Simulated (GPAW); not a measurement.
# TiRe (Pm-3m) in GPAW: convergence with plane-wave cutoff (eV)

Aim: find how far plane-wave cutoff (eV) must go before the results for TiRe settle, at LDA. This setting moves, with any that are tied to it; all else stays.

All numbers are computed with GPAW 26.7.0; they aren't measurements. Logs are shortened: lines on timing, memory, paths and dates and some standing lists are left out, and cuts for length are marked. The log counts tension as positive stress, the text compression.

### 1 The crystal as given

Symmetry: Pm-3m, No. 221, cubic system. The conventional cell has a = 3.118 Å, b = 3.118 Å, c = 3.118 Å, α = 90.00°, β = 90.00°, γ = 90.00°. Re (site symmetry m-3m) is surrounded by 8 Ti at 2.70 Å. Ti (site symmetry m-3m) has 8 Re at 2.70 Å as nearest neighbours.

### 2 With plane-wave cutoff (eV) 200

run.py

```python
from ase.dft.bandgap import bandgap
from ase.io import read, write
from ase.units import GPa
from gpaw import GPAW, PW

atoms = read('TiRe.xyz')

calc = GPAW(mode=PW(200),
            xc='LDA',
            kpts={'size': (9, 9, 9), 'gamma': True},
            occupations={'name': 'fermi-dirac', 'width': 0.05},
            nbands=25,
            convergence={'density': 1e-05, 'energy': 1e-05},
            maxiter=100,
            txt='gpaw.txt')
atoms.calc = calc
energy = atoms.get_potential_energy()
forces = atoms.get_forces()
stress = atoms.get_stress()
calc.write('gs.gpw')
write('result.traj', atoms)
print(f'Energy: {energy:.6f} eV')
print('Forces (eV/A):')
print(forces.round(4))
print('Stress (GPa):', (stress / GPa).round(3))
print('Fermi level:', round(calc.get_fermi_level(), 4), 'eV')
print(f'Gap: {bandgap(calc)[0]:.4f} eV, direct: {bandgap(calc, direct=True)[0]:.4f} eV')
```

TiRe.xyz

```xyz
2
Lattice="3.1180000000 0.0000000000 0.0000000000 0.0000000000 3.1180000000 0.0000000000 0.0000000000 0.0000000000 3.1180000000" Properties=species:S:1:pos:R:3 pbc="T T T"
Re     0.0000000000      0.0000000000      0.0000000000
Ti     1.5590000000      1.5590000000      1.5590000000
```

Potentials or basis: the program's PAW data sets (release 1.2.1) made for this functional, pw.

Run with:

```
$ OMP_NUM_THREADS=1 python run.py
```

gpaw.txt:

```text
__  _  _
 | _ |_)|_||  |
 |__||  | ||/\| - 26.7.0

Input parameters:
  mode=PW(ecut=200.0),
  convergence={'density': 1e-05, 'energy': 1e-05},
  kpts=MonkhorstPack(size=(9, 9, 9), gamma=True),
  maxiter=100,
  nbands=25,
  occupations=Occupations(name='fermi-dirac', width=0.05),
  xc=XC(name='LDA')

Diagonalizing LCAO Hamiltonian
Converting LCAO to pw mode
   .-------.
  /|       |
 * |       |
 | |  Ti   |
 | .-------.
 |/       /
 Re------*

Atoms  # Å, Bohr magnetons
|   | symbol |        x |        y |        z |    initial magnetic moments |
|---|--------|----------|----------|----------|-----------------------------|
| 0 |     Re | 0.000000 | 0.000000 | 0.000000 | ( 0.0000,  0.0000,  0.0000) |
| 1 |     Ti | 1.559000 | 1.559000 | 1.559000 | ( 0.0000,  0.0000,  0.0000) |

Unit cell  # Å
| periodic |        x |        y |        z |  lengths |    angles |
|----------|----------|----------|----------|----------|-----------|
|      yes | 3.118000 | 0.000000 | 0.000000 | 3.118000 | 90.000000 |
|      yes | 0.000000 | 3.118000 | 0.000000 | 3.118000 | 90.000000 |
|      yes | 0.000000 | 0.000000 | 3.118000 | 3.118000 | 90.000000 |

Number of symmetries: 48
Symmetry operations  # r_c * U_cc + t_c -> r_c
|    | kind |            matrix            |
|----|------|------------------------------|
|  0 |  E   |  1, 0, 0,  0, 1, 0,  0, 0, 1 |
|  1 |  σ   |  1, 0, 0,  0, 1, 0,  0, 0,-1 |
|  2 |  σ   |  1, 0, 0,  0, 0, 1,  0, 1, 0 |
|  3 |  C4  |  1, 0, 0,  0, 0, 1,  0,-1, 0 |
|  4 |  C4  |  1, 0, 0,  0, 0,-1,  0, 1, 0 |
|  5 |  σ   |  1, 0, 0,  0, 0,-1,  0,-1, 0 |
|  6 |  σ   |  1, 0, 0,  0,-1, 0,  0, 0, 1 |
|  7 |  C2  |  1, 0, 0,  0,-1, 0,  0, 0,-1 |
|  8 |  σ   |  0, 1, 0,  1, 0, 0,  0, 0, 1 |
|  9 |  C2  |  0, 1, 0,  1, 0, 0,  0, 0,-1 |
| 10 |  C3  |  0, 1, 0,  0, 0, 1,  1, 0, 0 |
| 11 |  S6  |  0, 1, 0,  0, 0, 1, -1, 0, 0 |
| 12 |  S6  |  0, 1, 0,  0, 0,-1,  1, 0, 0 |
| 13 |  C3  |  0, 1, 0,  0, 0,-1, -1, 0, 0 |
| 14 |  C4  |  0, 1, 0, -1, 0, 0,  0, 0, 1 |
| 15 |  S4  |  0, 1, 0, -1, 0, 0,  0, 0,-1 |
| 16 |  C3  |  0, 0, 1,  1, 0, 0,  0, 1, 0 |
| 17 |  S6  |  0, 0, 1,  1, 0, 0,  0,-1, 0 |
| 18 |  σ   |  0, 0, 1,  0, 1, 0,  1, 0, 0 |
| 19 |  C4  |  0, 0, 1,  0, 1, 0, -1, 0, 0 |
| 20 |  C2  |  0, 0, 1,  0,-1, 0,  1, 0, 0 |
| 21 |  S4  |  0, 0, 1,  0,-1, 0, -1, 0, 0 |
| 22 |  S6  |  0, 0, 1, -1, 0, 0,  0, 1, 0 |
| 23 |  C3  |  0, 0, 1, -1, 0, 0,  0,-1, 0 |
| 24 |  S6  |  0, 0,-1,  1, 0, 0,  0, 1, 0 |
| 25 |  C3  |  0, 0,-1,  1, 0, 0,  0,-1, 0 |
| 26 |  C4  |  0, 0,-1,  0, 1, 0,  1, 0, 0 |
| 27 |  σ   |  0, 0,-1,  0, 1, 0, -1, 0, 0 |
| 28 |  S4  |  0, 0,-1,  0,-1, 0,  1, 0, 0 |
| 29 |  C2  |  0, 0,-1,  0,-1, 0, -1, 0, 0 |
| 30 |  C3  |  0, 0,-1, -1, 0, 0,  0, 1, 0 |
| 31 |  S6  |  0, 0,-1, -1, 0, 0,  0,-1, 0 |
| 32 |  C4  |  0,-1, 0,  1, 0, 0,  0, 0, 1 |
| 33 |  S4  |  0,-1, 0,  1, 0, 0,  0, 0,-1 |
| 34 |  S6  |  0,-1, 0,  0, 0, 1,  1, 0, 0 |
| 35 |  C3  |  0,-1, 0,  0, 0, 1, -1, 0, 0 |
| 36 |  C3  |  0,-1, 0,  0, 0,-1,  1, 0, 0 |
| 37 |  S6  |  0,-1, 0,  0, 0,-1, -1, 0, 0 |
| 38 |  σ   |  0,-1, 0, -1, 0, 0,  0, 0, 1 |
| 39 |  C2  |  0,-1, 0, -1, 0, 0,  0, 0,-1 |
| 40 |  σ   | -1, 0, 0,  0, 1, 0,  0, 0, 1 |
| 41 |  C2  | -1, 0, 0,  0, 1, 0,  0, 0,-1 |
| 42 |  C2  | -1, 0, 0,  0, 0, 1,  0, 1, 0 |
| 43 |  S4  | -1, 0, 0,  0, 0, 1,  0,-1, 0 |
| 44 |  S4  | -1, 0, 0,  0, 0,-1,  0, 1, 0 |
| 45 |  C2  | -1, 0, 0,  0, 0,-1,  0,-1, 0 |
| 46 |  C2  | -1, 0, 0,  0,-1, 0,  0, 0, 1 |
| 47 |  i   | -1, 0, 0,  0,-1, 0,  0, 0,-1 |

BZ-sampling:
  Number of BZ points: 729
  Number of IBZ points: 35

  Monkhorst-Pack size: [9, 9, 9]
  Monkhorst-Pack shift: [0, 0, 0]

K-points  # in reciprocal-cell coordinates
|     |                                coordinates |     weight |
|-----|--------------------------------------------|------------|
|   0 | (  0.00000000,   0.00000000,   0.00000000) | 0.00137174 |
|   1 | (  0.11111111,   0.00000000,   0.00000000) | 0.00823045 |
|   2 | (  0.11111111,   0.11111111,   0.00000000) | 0.01646091 |
|   3 | (  0.11111111,   0.11111111,   0.11111111) | 0.01097394 |
|   4 | (  0.22222222,   0.00000000,   0.00000000) | 0.00823045 |
|   5 | (  0.22222222,   0.11111111,   0.00000000) | 0.03292181 |
|   6 | (  0.22222222,   0.11111111,   0.11111111) | 0.03292181 |
|   7 | (  0.22222222,   0.22222222,   0.00000000) | 0.01646091 |
|   8 | (  0.22222222,   0.22222222,   0.11111111) | 0.03292181 |
|   9 | (  0.22222222,   0.22222222,   0.22222222) | 0.01097394 |
| ... |                                            |            |
|  34 | (  0.44444444,   0.44444444,   0.44444444) | 0.01097394 |

Plane wave coefficients: 201
Cutoff: 200.0 eV

Spin-components: 1 (collinear spins)
Bands:           25
Projectors:      12
Spin-degeneracy: 2
Datatype:        complex128

Parallelization:
  kpt:    1
  domain: 1
  band:   1

Density:
  Valence electrons: 25.0
  Components: 1
  Grid points: [12 12 12]
  Charge: 0.0  # |e|

Potential:
  Grid points: [12 12 12]

species:
  Re:
    name:    Rhenium
    Z:       75.0
    valence: 13
    core:    62
    charge:  0.0  # [|e|]
    compensation charges:
      type: gauss
      rc: 0.42  # [Å]
      lmax: 2
    cutoffs:
      filter: 2.40  # [Å]
      core: 2.76  # [Å]
    projectors
    | kind |    occ | energy [eV] | rcut [Å] |
    |------|--------|-------------|----------|
    |   6s |  2.000 |      -6.135 |    1.376 |
    |   5p |  6.000 |     -47.246 |    1.376 |
    |   6p |  0.000 |      -1.440 |    1.376 |
    |   5d |  5.000 |      -5.587 |    1.307 |
    |    s |        |      21.076 |    1.376 |
    |    d |        |      21.625 |    1.307 |

    Using partial waves for Re as LCAO basis

  Ti:
    name:    Titanium
    Z:       22.0
    valence: 12
    core:    10
    charge:  0.0  # [|e|]
    compensation charges:
      type: gauss
      rc: 0.38  # [Å]
      lmax: 2
    cutoffs:
      filter: 2.23  # [Å]
      core: 1.02  # [Å]
    projectors
    | kind |    occ | energy [eV] | rcut [Å] |
    |------|--------|-------------|----------|
    |   3s |  2.000 |     -62.257 |    1.270 |
    |   4s |  2.000 |      -4.593 |    1.270 |
    |   3p |  6.000 |     -38.791 |    1.058 |
    |   4p |  0.000 |      -1.536 |    1.058 |
    |   3d |  2.000 |      -4.463 |    1.058 |
    |    d |        |      22.748 |    1.058 |

    Using partial waves for Ti as LCAO basis

Reference energy: -476600.379579  # eV

eigensolver:
  PPCG
  Converge bands: occupied
  niter=2

density mixing:
  MSR1-Mixer
  Pratt-step length: 0.05
  Maximum mixing coefficient: 0.75
  Old densities: 10
  SVD Regularization: 0.005
  Good broyden scale: 1.0
  Trust region scale: 1.0
  Backstep threshold: 4.0
  History deletion threshold: 6.0
  Fourier metric: weight=20.0, sigma=0.015

occupation numbers:
  Fermi-Dirac:
    width: 0.0500  # eV

poisson solver:
  ecut: 1600.0  # eV

xc functional:
  name: None

convergence criteria:
[... 6 lines left out ...]
|iter     | |      energy | eigst |  dens |
|---------|-|-------------|-------|-------|
|iter:   1| |  -20.649807 | -0.60 |       |
|iter:   2| |  -20.539311 | -2.97 | -1.21 |
|iter:   3| |  -20.139980 | -1.91 | -1.25 |
|iter:   4| |  -20.279172 | -2.69 | -1.71 |
|iter:   5| |  -20.107934 | -3.00 | -1.42 |
|iter:   6| |  -20.113672 | -3.37 | -2.17 |
|iter:   7| |  -20.113536 | -5.23 | -2.85 |
|iter:   8| |  -20.113511c| -6.99 | -3.52 |
|iter:   9| |  -20.113508c| -7.97c| -4.09 |
|iter:  10| |  -20.113508c| -8.33c| -5.18c|

Converged in 10 steps
Energy contributions relative to reference atoms: (reference = -476600.379579)

Energy contributions:
  Kinetic:          -4.649405
  Coulomb:           1.287109
  Zero:              1.595089
  External:          0.000000
  Xc:              -18.341470
  Entropy:          -0.009662
  Spinorbit:         0.000000
  ----------------------------
  Free energy:     -20.118339
  Extrapolated:    -20.113508

dipole moment: (-10.718984, -10.718984, -10.718984)  # |e|*Ang

Fermi level: 11.161
Eigenvalues  # (at kpt = [0.000, 0.000, 0.000])
| band index |      eig [eV] | occ [0-2] |
|------------|---------------|-----------|
|          0 |       -44.576 |     2.000 |
|        ... |               |           |
|          2 |       -29.870 |     2.000 |
|          3 |       -29.870 |     2.000 |
|          4 |       -21.033 |     2.000 |
|          5 |       -21.033 |     2.000 |
|          6 |       -21.033 |     2.000 |
|          7 |         3.507 |     2.000 |
[... 8 lines left out ...]
|         16 |        16.124 |     0.000 |
|         17 |        16.124 |     0.000 |
|        ... |               |           |
|         24 |        39.118 |     0.000 |

No gap
No difference between direct/indirect transitions

Forces  # eV/Ang
|        x |        y |        z |
|----------|----------|----------|
| -0.00000 | -0.00000 |  0.00000 |  # Re   0
| -0.00000 | -0.00000 | -0.00000 |  # Ti   1

Stress tensor  # eV/Ang^3
|        x |        y |        z |
|----------|----------|----------|
| 0.204874 | 0.000000 | 0.000000 |
| 0.000000 | 0.204874 | 0.000000 |
| 0.000000 | 0.000000 | 0.204874 |

# Writing to gs.gpw (mode='')
```

Run time: 5.8 s. Hardware: 1 thread of Arm Neoverse V2, shared host; peak memory 0.13 GiB.

What came out:

```yaml
Free_energy: -20.1183 eV
Pressure: -32.8 GPa
Band_gap_on_the_k_mesh: none (metal or under the smearing width)
```

### 3 With plane-wave cutoff (eV) 250

Changes to run.py since step 2:

```diff
@@ -7,3 +7,3 @@
 
-calc = GPAW(mode=PW(200),
+calc = GPAW(mode=PW(250),
             xc='LDA',
```

TiRe.xyz is that of step 2.

Potentials or basis: the program's PAW data sets (release 1.2.1) made for this functional, pw.

Run with:

```
$ OMP_NUM_THREADS=1 python run.py
```

Run time: 6.5 s. Hardware: 1 thread of Arm Neoverse V2, shared host; peak memory 0.13 GiB.

Results:

```yaml
Free_energy: -20.6166 eV
Pressure: -17.7 GPa
Band_gap_on_the_k_mesh: none (metal or under the smearing width)
```

### 4 With plane-wave cutoff (eV) 300

Changes to run.py since step 3:

```diff
@@ -7,3 +7,3 @@
 
-calc = GPAW(mode=PW(250),
+calc = GPAW(mode=PW(300),
             xc='LDA',
```

TiRe.xyz is that of step 3.

Run with:

```
$ OMP_NUM_THREADS=1 python run.py
```

It took 8.1 s on 1 thread of Arm Neoverse V2, shared host; peak memory 0.13 GiB.

Results:

- Free energy: -20.8584 eV
- Pressure: -18.0 GPa
- Band gap on the k mesh: none (metal or under the smearing width)

### 5 With plane-wave cutoff (eV) 350

Changes to run.py since step 4:

```diff
@@ -7,3 +7,3 @@
 
-calc = GPAW(mode=PW(300),
+calc = GPAW(mode=PW(350),
             xc='LDA',
```

TiRe.xyz is that of step 4.

Run with:

```
$ OMP_NUM_THREADS=1 python run.py
```

Wall time 8.6 s (1 thread of Arm Neoverse V2, shared host); peak memory 0.13 GiB.

What came out:

```yaml
Free_energy: -21.0601 eV
Pressure: -17.1 GPa
Band_gap_on_the_k_mesh: none (metal or under the smearing width)
```

### 6 With plane-wave cutoff (eV) 400

Changes to run.py since step 5:

```diff
@@ -7,3 +7,3 @@
 
-calc = GPAW(mode=PW(350),
+calc = GPAW(mode=PW(400),
             xc='LDA',
```

TiRe.xyz is that of step 5.

Potentials or basis: the program's PAW data sets (release 1.2.1) made for this functional, pw.

Run with:

```
$ OMP_NUM_THREADS=1 python run.py
```

Run time: 9.7 s. Hardware: 1 thread of Arm Neoverse V2, shared host; peak memory 0.14 GiB.

What came out:

| Item | Value |
| --- | --- |
| Free energy | -21.1764 eV |
| Pressure | -15.1 GPa |
| Band gap on the k mesh | none (metal or under the smearing width) |

### 7 With plane-wave cutoff (eV) 500

Changes to run.py since step 6:

```diff
@@ -7,3 +7,3 @@
 
-calc = GPAW(mode=PW(400),
+calc = GPAW(mode=PW(500),
             xc='LDA',
```

TiRe.xyz is that of step 6.

Run with:

```
$ OMP_NUM_THREADS=1 python run.py
```

Run time: 16 s. Hardware: 1 thread of Arm Neoverse V2, shared host; peak memory 0.15 GiB.

Results (log left out):

```
Free energy            : -21.2402 eV
Pressure               : -13.7 GPa
Band gap on the k mesh : none (metal or under the smearing width)
```

### 8 With plane-wave cutoff (eV) 600

Changes to run.py since step 7:

```diff
@@ -7,3 +7,3 @@
 
-calc = GPAW(mode=PW(500),
+calc = GPAW(mode=PW(600),
             xc='LDA',
```

TiRe.xyz is that of step 7.

Run with:

```
$ OMP_NUM_THREADS=1 python run.py
```

Run time: 17 s. Hardware: 1 thread of Arm Neoverse V2, shared host; peak memory 0.15 GiB.

The run converged. Its results:

| Quantity | Value |
| --- | --- |
| Free energy | -21.2660 eV |
| Pressure | -13.8 GPa |
| Band gap on the k mesh | none (metal or under the smearing width) |

### 9 With plane-wave cutoff (eV) 800

Changes to run.py since step 8:

```diff
@@ -7,3 +7,3 @@
 
-calc = GPAW(mode=PW(600),
+calc = GPAW(mode=PW(800),
             xc='LDA',
```

TiRe.xyz is that of step 8.

Potentials or basis: the program's PAW data sets (release 1.2.1) made for this functional, pw.

Run with:

```
$ OMP_NUM_THREADS=1 python run.py
```

It took 26 s on 1 thread of Arm Neoverse V2, shared host; peak memory 0.17 GiB.

Results (log left out):

- Free energy: -21.3004 eV
- Pressure: -13.4 GPa
- Band gap on the k mesh: none (metal or under the smearing width)

### 10 With plane-wave cutoff (eV) 1000

Changes to run.py since step 9:

```diff
@@ -7,3 +7,3 @@
 
-calc = GPAW(mode=PW(800),
+calc = GPAW(mode=PW(1000),
             xc='LDA',
```

TiRe.xyz is that of step 9.

Run with:

```
$ OMP_NUM_THREADS=1 python run.py
```

It took 33 s on 1 thread of Arm Neoverse V2, shared host; peak memory 0.2 GiB.

Results (log left out):

```
Free energy            : -21.3066 eV
Pressure               : -13.2 GPa
Band gap on the k mesh : none (metal or under the smearing width)
```

### 11 Result

| plane-wave cutoff (eV) | energy less the tightest run, at zero smearing (meV/atom) | pressure (GPa) | SCF cycles | CPU time (s) | peak memory (GiB) |
| --- | --- | --- | --- | --- | --- |
| 200 | 594.26 | -32.82 | 10 | 5.8 | 0.13 |
| 250 | 345.12 | -17.66 | 11 | 6.5 | 0.13 |
| 300 | 224.13 | -18.02 | 11 | 8.1 | 0.13 |
| 350 | 123.30 | -17.11 | 11 | 8.6 | 0.13 |
| 400 | 65.13 | -15.13 | 11 | 9.7 | 0.14 |
| 500 | 33.24 | -13.69 | 11 | 16 | 0.15 |
| 600 | 20.31 | -13.77 | 11 | 17 | 0.15 |
| 800 | 3.14 | -13.42 | 11 | 26 | 0.17 |
| 1000 | 0.00 | -13.24 | 11 | 33 | 0.2 |

Not settled before the last step: the energy (to 1 meV/atom), the pressure (to 0.1 GPa). The tightest run that finished is the yardstick and may itself not be fully converged.
